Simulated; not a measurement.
# HfMo2: a trial structure relaxed

Where does HfMo2 go from the start given, structure listed in a database for this formula (Fmmm, No. 69)?

Computed with an electronic-structure code (DFT PBE, scalar-relativistic, plane waves, PAW, unless a step's input says otherwise).

### Step 1. Starting point

The structure is orthorhombic, space group Fmmm (No. 69). The conventional cell has a = 3.236 Å, b = 4.811 Å, c = 13.564 Å, α = 90.00°, β = 90.00°, γ = 90.00°. Hf (site symmetry mmm) has 8 Mo at 2.87 to 3.37 Å and 6 Hf at 2.90 to 3.24 Å as nearest neighbours. Mo (site symmetry mm2) is surrounded by 6 Mo at 2.61 to 2.90 Å and 2 Hf at 2.87 Å.

Structure file:

```cif
data_structure
_symmetry_space_group_name_H-M 'Fmmm'
_symmetry_Int_Tables_number 69
_cell_length_a 3.2355
_cell_length_b 4.8109
_cell_length_c 13.5644
_cell_angle_alpha 90.000
_cell_angle_beta 90.000
_cell_angle_gamma 90.000
_cell_volume 211.14
loop_
_atom_site_label
_atom_site_type_symbol
_atom_site_symmetry_multiplicity
_atom_site_Wyckoff_symbol
_atom_site_fract_x
_atom_site_fract_y
_atom_site_fract_z
_atom_site_occupancy
Hf1 Hf 4 a 0.00000 0.00000 0.00000 1
Mo1 Mo 8 i 0.00000 0.00000 0.32551 1
```

### Step 2. Quick check of gap, pressure and forces

The input, input.yaml:

```yaml
crystal:
  lattice:
    - [0.0, 2.405472, 6.782221]
    - [1.617756, 0.0, 6.782221]
    - [1.617756, 2.405472, 0.0]
  atoms:
    - { symbol: Hf, position: [0.0, 0.0, 0.0] }
    - { symbol: Mo, position: [0.325507, 0.325507, 0.674493] }
    - { symbol: Mo, position: [0.674493, 0.674493, 0.325507] }
basis:
  ecutwfc: 420
kpoints:
  mp_grid: { grid: [6, 6, 6] }
hamiltonian:
  xc: pbe
scf:
  occupations: { method: gaussian, width: 0.1 }
  lower_state_search: "off"
output:
  forces: true
  stress: true
  eigenvalues: true
```

On the command line:

```console
$ dft run input.yaml --threads 1 --pin off --max-ram 2560MiB --backend cpu --events-out ev --progress --plain --runs-dir out
```

What it wrote (excerpt; [...] marks lines left out):

```text
[...]
SCF converged after 7 iterations
Free energy (F): -25633.231711 eV
[...]
E sigma→0 (E₀):  -25633.222404 eV
Entropy (-TS):   -0.018614 eV (-6.205 meV/atom)
Fermi energy:    20.486373 eV
[...]
--- Forces (eV/Å), atoms counted from 1 ---
  atom   1  Hf     0.00000000     0.00000000     0.00000000
  atom   2  Mo     0.00000000     0.00000000    -0.11155311
  atom   3  Mo     0.00000000     0.00000000     0.11155311
[...]
--- Stress (GPa, compression-positive) ---
       -1.675468       0.000000       0.000000
        0.000000      -0.044648       0.000000
        0.000000       0.000000      -0.737559
  P = ⅓ Tr σ = -0.8192 GPa (-8.192 kbar)
--- Band table (eV; the first three rows and the last of 46) ---
[...]
```

Wall time 3.5 s (1 thread of Intel Xeon Platinum 8375C at 2.90GHz (Ice Lake), shared host); peak memory 0.43 GiB.

From the probe: pressure -0.8 GPa, largest force 0.11 eV/Å, gap on this mesh none (metal). The gap decides the next run's mesh: 18×18×18 points.

(Continued in part 2 of 2.)
